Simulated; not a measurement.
# CH₅InSn: Born-Oppenheimer dynamics

Aim: follow CH₅InSn for 20 steps at constant energy (500 K) and see how far bonds stretch and how energy moves between motion and potential.

Computed with an electronic-structure code, Gaussian basis. Level: BLYP/def2-SVP with D3(BJ) with three-body dispersion.

## 1. Structure used throughout

The geometry comes from an earlier relaxation with PBE0-D4 in a triple-zeta def2 set; it is a stationary point, not always the lowest conformer. In, Sn take the def2 core potential; no spin-orbit term is included.

SMILES `[CH2]1[InH][SnH2]1`, 8 atoms, charge 0, spin multiplicity 1.

Atoms are counted from 1 here; the program's logs count them from 0.

Bond lengths: C1–In2 2.151 Å, C1–Sn3 2.234 Å, C1–H4 1.091 Å, C1–H5 1.090 Å, In2–Sn3 2.732 Å, In2–H6 1.702 Å, Sn3–H7 1.716 Å, Sn3–H8 1.716 Å. Angles: In2–C1–Sn3 77.1°, In2–C1–H4 115.8°, In2–C1–H5 115.7°, Sn3–C1–H4 117.4°, Sn3–C1–H5 117.3°, H4–C1–H5 110.2°, C1–In2–Sn3 52.8°, C1–In2–H6 155.0°, Sn3–In2–H6 152.1°, C1–Sn3–In2 50.1°, C1–Sn3–H7 109.4°, C1–Sn3–H8 109.4°, In2–Sn3–H7 126.0°, In2–Sn3–H8 125.9°, H7–Sn3–H8 107.6°.

## 2. Dynamics

Contents of in.yaml:

```yaml
crystal:
  periodic: [false, false, false]
  atoms:
    - {symbol: C, position_ang: [-0.705165, 0.243441, -0.703915]}
    - {symbol: In, position_ang: [0.113765, 1.507838, 0.831710]}
    - {symbol: Sn, position_ang: [0.736933, -1.106500, 0.339343]}
    - {symbol: H, position_ang: [-1.766759, 0.011440, -0.612327]}
    - {symbol: H, position_ang: [-0.469710, 0.531575, -1.728959]}
    - {symbol: H, position_ang: [0.287803, 2.956850, 1.707683]}
    - {symbol: H, position_ang: [1.904453, -1.671441, -0.783492]}
    - {symbol: H, position_ang: [-0.101320, -2.473213, 0.949967]}
basis:
  gaussian: {orbitals: def2-SVP}
hamiltonian: {xc: {name: BLYP}, dispersion: d3bjatm}
md: {timestep: 1 fs, n_steps: 20, ensemble: nve, temperature: 500, initial_velocities: maxwell_boltzmann, seed: 537}
```

Command:

```sh
$ dft run in.yaml --threads 2 --pin off --events-out ev --progress --plain --max-ram 4352MiB
```

Standard output:

```text
Functional definition: BLYP
  name "BLYP"
  cite "Becke, Phys. Rev. A 38, 3098 (1988) doi:10.1103/PhysRevA.38.3098"
  cite "Lee, Yang & Parr, Phys. Rev. B 37, 785 (1988) doi:10.1103/PhysRevB.37.785"
  parameter beta = 0.0042
  parameter a = 0.04918
  parameter b = 0.132
  parameter c = 0.2533
  parameter d = 0.349
  exchange = b88_x(beta = beta)
  correlation = lyp_c(a = a, b = b, c = c, d = d)
1055 factors; their error is unknown
mean field evaluation 1: about -12102.7675 eV, gradient 7.1e1 eV
mean field evaluation 2: about -11986.7170 eV, gradient 1.4e2 eV
mean field evaluation 4: about -12115.4068 eV, gradient 1.7e1 eV
mean field evaluation 8: about -12116.8404 eV, gradient 1.3e-1 eV
mean field evaluation 16: about -12116.8245 eV, gradient 7.5e-4 eV
mean field -12116.82447348 eV, -445.2850863219 hartree, gradient 3.7e-5 eV, S^2 0.000000; 0 other end points of the search recorded, 0 dependent functions left out
the calculation of the forces begins
reference -12116.82484992 eV, -445.2851001558 hartree; 27, 27 occupied and 64, 64 virtual orbitals, 1055 factors
md step     0: t =     0.00 fs  T =   500.0 K  F+E_penalty+E_count = -12117.20037540 eV  E_kin = 0.387780 eV  conserved = -12116.81259541 eV  (29 SCF iters)
these checks for a lower state are left out or cut short: starts, cluster_reference, orbital_swaps, neighbouring_geometries, increment
1055 factors; their error is unknown
mean field -12116.80492142 eV, -445.2843677966 hartree, gradient 1.2e-5 eV, S^2 0.000000; 0 other end points of the search recorded, 0 dependent functions left out
the calculation of the forces begins
reference -12116.80529772 eV, -445.2843816255 hartree; 27, 27 occupied and 64, 64 virtual orbitals, 1055 factors
md step     1: t =     1.00 fs  T =   477.2 K  F+E_penalty+E_count = -12117.17960436 eV  E_kin = 0.370059 eV  conserved = -12116.80954556 eV  (31 SCF iters, 3 dispersion substeps)
these checks for a lower state are left out or cut short: starts, cluster_reference, orbital_swaps, neighbouring_geometries, increment
1055 factors; their error is unknown
mean field evaluation 32: about -12116.7706 eV, gradient 1.0e-5 eV
mean field -12116.77055277 eV, -445.2831047721 hartree, gradient 1.0e-5 eV, S^2 0.000000; 0 other end points of the search recorded, 0 dependent functions left out
the calculation of the forces begins
reference -12116.77092917 eV, -445.2831186046 hartree; 27, 27 occupied and 64, 64 virtual orbitals, 1055 factors
md step     2: t =     2.00 fs  T =   436.2 K  F+E_penalty+E_count = -12117.14383765 eV  E_kin = 0.338279 eV  conserved = -12116.80555878 eV  (31 SCF iters, 3 dispersion substeps)
these checks for a lower state are left out or cut short: starts, cluster_reference, orbital_swaps, neighbouring_geometries, increment
1055 factors; their error is unknown
mean field -12116.77461948 eV, -445.2832542210 hartree, gradient 9.6e-6 eV, S^2 0.000000; 0 other end points of the search recorded, 0 dependent functions left out
the calculation of the forces begins
reference -12116.77499642 eV, -445.2832680734 hartree; 27, 27 occupied and 64, 64 virtual orbitals, 1055 factors
md step     3: t =     3.00 fs  T =   436.2 K  F+E_penalty+E_count = -12117.14640999 eV  E_kin = 0.338284 eV  conserved = -12116.80812631 eV  (31 SCF iters, 3 dispersion substeps)
these checks for a lower state are left out or cut short: starts, cluster_reference, orbital_swaps, neighbouring_geometries, increment
1055 factors; their error is unknown
mean field -12116.78381527 eV, -445.2835921601 hartree, gradient 9.3e-6 eV, S^2 0.000000; 0 other end points of the search recorded, 0 dependent functions left out
the calculation of the forces begins
reference -12116.78419290 eV, -445.2836060378 hartree; 27, 27 occupied and 64, 64 virtual orbitals, 1055 factors
md step     4: t =     4.00 fs  T =   442.1 K  F+E_penalty+E_count = -12117.15416110 eV  E_kin = 0.342872 eV  conserved = -12116.81128870 eV  (31 SCF iters, 3 dispersion substeps)
these checks for a lower state are left out or cut short: starts, cluster_reference, orbital_swaps, neighbouring_geometries, increment
1055 factors; their error is unknown
mean field -12116.75100111 eV, -445.2823862619 hartree, gradient 9.8e-6 eV, S^2 0.000000; 0 other end points of the search recorded, 0 dependent functions left out
the calculation of the forces begins
reference -12116.75137913 eV, -445.2824001538 hartree; 27, 27 occupied and 64, 64 virtual orbitals, 1055 factors
md step     5: t =     5.00 fs  T =   399.9 K  F+E_penalty+E_count = -12117.12012025 eV  E_kin = 0.310182 eV  conserved = -12116.80993823 eV  (32 SCF iters, 3 dispersion substeps)
these checks for a lower state are left out or cut short: starts, cluster_reference, orbital_swaps, neighbouring_geometries, increment
1055 factors; their error is unknown
mean field -12116.69033155 eV, -445.2801566966 hartree, gradient 9.6e-6 eV, S^2 0.000000; 0 other end points of the search recorded, 0 dependent functions left out
the calculation of the forces begins
reference -12116.69070970 eV, -445.2801705934 hartree; 27, 27 occupied and 64, 64 virtual orbitals, 1055 factors
md step     6: t =     6.00 fs  T =   324.4 K  F+E_penalty+E_count = -12117.05855209 eV  E_kin = 0.251599 eV  conserved = -12116.80695322 eV  (32 SCF iters, 3 dispersion substeps)
these checks for a lower state are left out or cut short: starts, cluster_reference, orbital_swaps, neighbouring_geometries, increment
1055 factors; their error is unknown
mean field evaluation 64: about -12116.6450 eV, gradient 1.3e-1 eV
mean field -12116.64506439 eV, -445.2784931594 hartree, gradient 9.5e-6 eV, S^2 0.000000; 0 other end points of the search recorded, 0 dependent functions left out
the calculation of the forces begins
reference -12116.64544254 eV, -445.2785070559 hartree; 27, 27 occupied and 64, 64 virtual orbitals, 1055 factors
md step     7: t =     7.00 fs  T =   267.7 K  F+E_penalty+E_count = -12117.01269869 eV  E_kin = 0.207653 eV  conserved = -12116.80504552 eV  (32 SCF iters, 3 dispersion substeps)
these checks for a lower state are left out or cut short: starts, cluster_reference, orbital_swaps, neighbouring_geometries, increment
1055 factors; their error is unknown
mean field -12116.64510806 eV, -445.2784947643 hartree, gradient 9.4e-6 eV, S^2 0.000000; 0 other end points of the search recorded, 0 dependent functions left out
the calculation of the forces begins
reference -12116.64548608 eV, -445.2785086561 hartree; 27, 27 occupied and 64, 64 virtual orbitals, 1055 factors
md step     8: t =     8.00 fs  T =   267.5 K  F+E_penalty+E_count = -12117.01238154 eV  E_kin = 0.207433 eV  conserved = -12116.80494850 eV  (30 SCF iters, 3 dispersion substeps)
these checks for a lower state are left out or cut short: starts, cluster_reference, orbital_swaps, neighbouring_geometries, increment
1055 factors; their error is unknown
mean field -12116.69168906 eV, -445.2802065843 hartree, gradient 9.4e-6 eV, S^2 0.000000; 0 other end points of the search recorded, 0 dependent functions left out
the calculation of the forces begins
reference -12116.69206686 eV, -445.2802204682 hartree; 27, 27 occupied and 64, 64 virtual orbitals, 1055 factors
md step     9: t =     9.00 fs  T =   324.8 K  F+E_penalty+E_count = -12117.05882521 eV  E_kin = 0.251885 eV  conserved = -12116.80694011 eV  (31 SCF iters, 3 dispersion substeps)
these checks for a lower state are left out or cut short: starts, cluster_reference, orbital_swaps, neighbouring_geometries, increment
1055 factors; their error is unknown
mean field -12116.75336719 eV, -445.2824732137 hartree, gradient 9.6e-6 eV, S^2 0.000000; 0 other end points of the search recorded, 0 dependent functions left out
the calculation of the forces begins
reference -12116.75374468 eV, -445.2824870865 hartree; 27, 27 occupied and 64, 64 virtual orbitals, 1055 factors
md step    10: t =    10.00 fs  T =   399.9 K  F+E_penalty+E_count = -12117.12066061 eV  E_kin = 0.310160 eV  conserved = -12116.81050038 eV  (31 SCF iters, 3 dispersion substeps)
these checks for a lower state are left out or cut short: starts, cluster_reference, orbital_swaps, neighbouring_geometries, increment
1055 factors; their error is unknown
mean field evaluation 96: about -12116.7789 eV, gradient 9.8e-6 eV
mean field -12116.77886135 eV, -445.2834101068 hartree, gradient 9.8e-6 eV, S^2 0.000000; 0 other end points of the search recorded, 0 dependent functions left out
the calculation of the forces begins
reference -12116.77923828 eV, -445.2834239589 hartree; 27, 27 occupied and 64, 64 virtual orbitals, 1055 factors
md step    11: t =    11.00 fs  T =   431.0 K  F+E_penalty+E_count = -12117.14658179 eV  E_kin = 0.334300 eV  conserved = -12116.81228177 eV  (31 SCF iters, 3 dispersion substeps)
these checks for a lower state are left out or cut short: starts, cluster_reference, orbital_swaps, neighbouring_geometries, increment
1055 factors; their error is unknown
mean field -12116.74931383 eV, -445.2823242557 hartree, gradient 9.3e-6 eV, S^2 0.000000; 0 other end points of the search recorded, 0 dependent functions left out
the calculation of the forces begins
reference -12116.74968980 eV, -445.2823380723 hartree; 27, 27 occupied and 64, 64 virtual orbitals, 1055 factors
md step    12: t =    12.00 fs  T =   398.5 K  F+E_penalty+E_count = -12117.11756356 eV  E_kin = 0.309051 eV  conserved = -12116.80851305 eV  (31 SCF iters, 3 dispersion substeps)
these checks for a lower state are left out or cut short: starts, cluster_reference, orbital_swaps, neighbouring_geometries, increment
1055 factors; their error is unknown
mean field -12116.72208714 eV, -445.2813236931 hartree, gradient 8.1e-6 eV, S^2 0.000000; 0 other end points of the search recorded, 0 dependent functions left out
the calculation of the forces begins
reference -12116.72246199 eV, -445.2813374688 hartree; 27, 27 occupied and 64, 64 virtual orbitals, 1055 factors
md step    13: t =    13.00 fs  T =   368.6 K  F+E_penalty+E_count = -12117.09074682 eV  E_kin = 0.285836 eV  conserved = -12116.80491129 eV  (31 SCF iters, 3 dispersion substeps)
these checks for a lower state are left out or cut short: starts, cluster_reference, orbital_swaps, neighbouring_geometries, increment
1055 factors; their error is unknown
mean field -12116.74623092 eV, -445.2822109606 hartree, gradient 2.7e-5 eV, S^2 0.000000; 0 other end points of the search recorded, 0 dependent functions left out
the calculation of the forces begins
reference -12116.74660483 eV, -445.2822247018 hartree; 27, 27 occupied and 64, 64 virtual orbitals, 1055 factors
md step    14: t =    14.00 fs  T =   395.2 K  F+E_penalty+E_count = -12117.11502177 eV  E_kin = 0.306468 eV  conserved = -12116.80855393 eV  (29 SCF iters, 3 dispersion substeps)
these checks for a lower state are left out or cut short: starts, cluster_reference, orbital_swaps, neighbouring_geometries, increment
1055 factors; their error is unknown
mean field -12116.77398630 eV, -445.2832309521 hartree, gradient 2.6e-5 eV, S^2 0.000000; 0 other end points of the search recorded, 0 dependent functions left out
the calculation of the forces begins
reference -12116.77435936 eV, -445.2832446617 hartree; 27, 27 occupied and 64, 64 virtual orbitals, 1055 factors
md step    15: t =    15.00 fs  T =   426.7 K  F+E_penalty+E_count = -12117.14261227 eV  E_kin = 0.330932 eV  conserved = -12116.81168019 eV  (29 SCF iters, 3 dispersion substeps)
these checks for a lower state are left out or cut short: starts, cluster_reference, orbital_swaps, neighbouring_geometries, increment
1055 factors; their error is unknown
mean field evaluation 128: about -12116.7574 eV, gradient 3.1e-5 eV
mean field -12116.75744879 eV, -445.2826232099 hartree, gradient 2.6e-5 eV, S^2 0.000000; 0 other end points of the search recorded, 0 dependent functions left out
the calculation of the forces begins
reference -12116.75782111 eV, -445.2826368923 hartree; 27, 27 occupied and 64, 64 virtual orbitals, 1055 factors
md step    16: t =    16.00 fs  T =   407.4 K  F+E_penalty+E_count = -12117.12572819 eV  E_kin = 0.315994 eV  conserved = -12116.80973402 eV  (29 SCF iters, 3 dispersion substeps)
these checks for a lower state are left out or cut short: starts, cluster_reference, orbital_swaps, neighbouring_geometries, increment
1055 factors; their error is unknown
mean field -12116.71891251 eV, -445.2812070278 hartree, gradient 2.6e-5 eV, S^2 0.000000; 0 other end points of the search recorded, 0 dependent functions left out
the calculation of the forces begins
reference -12116.71928457 eV, -445.2812207007 hartree; 27, 27 occupied and 64, 64 virtual orbitals, 1055 factors
md step    17: t =    17.00 fs  T =   361.3 K  F+E_penalty+E_count = -12117.08680296 eV  E_kin = 0.280190 eV  conserved = -12116.80661250 eV  (29 SCF iters, 3 dispersion substeps)
these checks for a lower state are left out or cut short: starts, cluster_reference, orbital_swaps, neighbouring_geometries, increment
1055 factors; their error is unknown
mean field -12116.70384454 eV, -445.2806532900 hartree, gradient 2.7e-5 eV, S^2 0.000000; 0 other end points of the search recorded, 0 dependent functions left out
the calculation of the forces begins
reference -12116.70421701 eV, -445.2806669778 hartree; 27, 27 occupied and 64, 64 virtual orbitals, 1055 factors
md step    18: t =    18.00 fs  T =   343.2 K  F+E_penalty+E_count = -12117.07133636 eV  E_kin = 0.266138 eV  conserved = -12116.80519868 eV  (28 SCF iters, 3 dispersion substeps)
these checks for a lower state are left out or cut short: starts, cluster_reference, orbital_swaps, neighbouring_geometries, increment
1055 factors; their error is unknown
mean field -12116.73468726 eV, -445.2817867391 hartree, gradient 8.0e-6 eV, S^2 0.000000; 0 other end points of the search recorded, 0 dependent functions left out
the calculation of the forces begins
reference -12116.73506073 eV, -445.2818004639 hartree; 27, 27 occupied and 64, 64 virtual orbitals, 1055 factors
1055 factors; their error is unknown
mean field evaluation 160: about -12116.6887 eV, gradient 3.8e0 eV
mean field -12116.73468726 eV, -445.2817867391 hartree, gradient 8.2e-6 eV, S^2 0.000000; 1 other end points of the search recorded, 0 dependent functions left out
the calculation of the forces begins
reference -12116.73506073 eV, -445.2818004639 hartree; 27, 27 occupied and 64, 64 virtual orbitals, 1055 factors
md step    19: t =    19.00 fs  T =   381.4 K  F+E_penalty+E_count = -12117.10172153 eV  E_kin = 0.295779 eV  conserved = -12116.80594218 eV  (29 SCF iters, 3 dispersion substeps)
these checks for a lower state are left out or cut short: starts, cluster_reference, orbital_swaps, neighbouring_geometries, increment
1055 factors; their error is unknown
mean field -12116.79958177 eV, -445.2841715683 hartree, gradient 7.8e-6 eV, S^2 0.000000; 0 other end points of the search recorded, 0 dependent functions left out
the calculation of the forces begins
reference -12116.79995669 eV, -445.2841853465 hartree; 27, 27 occupied and 64, 64 virtual orbitals, 1055 factors
1055 factors; their error is unknown
mean field evaluation 192: about -12116.7995 eV, gradient 1.5e-1 eV
mean field -12116.79958177 eV, -445.2841715683 hartree, gradient 8.0e-6 eV, S^2 0.000000; 1 other end points of the search recorded, 0 dependent functions left out
the calculation of the forces begins
reference -12116.79995669 eV, -445.2841853465 hartree; 27, 27 occupied and 64, 64 virtual orbitals, 1055 factors
md step    20: t =    20.00 fs  T =   461.0 K  F+E_penalty+E_count = -12117.16616236 eV  E_kin = 0.357553 eV  conserved = -12116.80860925 eV  (29 SCF iters, 3 dispersion substeps)
Total energy: -12117.16653729 eV, -445.2976569348 hartree
Atom 0 at    -0.756653     0.284361    -0.789015 Å, force     0.843958     0.524065    -0.955903 eV/Å
Atom 1 at     0.101773     1.554312     0.847235 Å, force    -0.224843    -0.439083    -0.591749 eV/Å
Atom 2 at     0.752331    -1.155433     0.337259 Å, force    -0.257096     0.283502    -0.093327 eV/Å
Atom 3 at    -1.747093    -0.030974    -0.438524 Å, force    -0.436868    -0.199880    -0.105161 eV/Å
Atom 4 at    -0.748996     0.618803    -1.905567 Å, force    -0.097076    -0.470620     1.546252 eV/Å
Atom 5 at     0.521820     3.125434     1.378947 Å, force     0.166591     0.383595     0.256907 eV/Å
Atom 6 at     2.067716    -1.727428    -0.636842 Å, force     0.263350     0.098295    -0.197457 eV/Å
Atom 7 at    -0.072942    -2.649140     0.625938 Å, force    -0.258015    -0.179874     0.140438 eV/Å
Dipole moment:    -0.113984     0.392850     0.136727 e Å
```

Run time: 42 s. Hardware: 2 threads of Arm Neoverse V1, shared host.

## 3. The trajectory

Step by step, with energies from the first frame:

| time (fs) | T (K) | potential (meV) | conserved (meV) | Sn3–H8 (Å) |
| --- | --- | --- | --- | --- |
| 0.0 | 500 | 0.0 | 0.00 | 1.716 |
| 1.0 | 477 | 20.8 | 3.05 | 1.747 |
| 2.0 | 436 | 56.5 | 7.04 | 1.778 |
| 3.0 | 436 | 54.0 | 4.47 | 1.808 |
| 4.0 | 442 | 46.2 | 1.31 | 1.833 |
| 5.0 | 400 | 80.3 | 2.66 | 1.851 |
| 6.0 | 324 | 141.8 | 5.64 | 1.861 |
| 7.0 | 268 | 187.7 | 7.55 | 1.862 |
| 8.0 | 267 | 188.0 | 7.65 | 1.855 |
| 9.0 | 325 | 141.6 | 5.65 | 1.840 |
| 10.0 | 400 | 79.7 | 2.09 | 1.818 |
| 11.0 | 431 | 53.8 | 0.31 | 1.790 |
| 12.0 | 398 | 82.8 | 4.08 | 1.760 |
| 13.0 | 369 | 109.6 | 7.68 | 1.729 |
| 14.0 | 395 | 85.4 | 4.04 | 1.702 |
| 15.0 | 427 | 57.8 | 0.91 | 1.682 |
| 16.0 | 407 | 74.6 | 2.86 | 1.671 |
| 17.0 | 361 | 113.6 | 5.98 | 1.671 |
| 18.0 | 343 | 129.0 | 7.40 | 1.683 |
| 19.0 | 381 | 98.7 | 6.65 | 1.703 |
| 20.0 | 461 | 34.2 | 3.99 | 1.731 |

Positions (Å) and forces (eV/Å) at 20.0 fs:

```xyz
8

C    -0.757    0.284   -0.789    0.844    0.524   -0.956
In    0.102    1.554    0.847   -0.225   -0.439   -0.592
Sn    0.752   -1.155    0.337   -0.257    0.284   -0.093
H    -1.747   -0.031   -0.439   -0.437   -0.200   -0.105
H    -0.749    0.619   -1.906   -0.097   -0.471    1.546
H     0.522    3.125    1.379    0.167    0.384    0.257
H     2.068   -1.727   -0.637    0.263    0.098   -0.197
H    -0.073   -2.649    0.626   -0.258   -0.180    0.140
```

## 4. What came out

| quantity | value |
| --- | --- |
| length | 20 steps of 1.0 fs |
| temperature, first and last frame | 500, 461 K |
| temperature, second half | mean 398 K, from 343 to 461 K |
| swing of the potential | 188 meV |
| largest change of the conserved energy | 7.68 meV |
| range of Sn3–H8 | 1.671 to 1.862 Å |

In words: From 500 K at the start the temperature swings between 267 and 500 K: with 8 atoms it has no steady value yet; starting near a minimum, about half of the kinetic energy flows into the potential. The conserved energy moves by 7.68 meV, 4.1 % of the potential's swing. Sn3–H8 swings most, by 0.19 Å; no bond breaks. A run of 20 fs gives no averages.
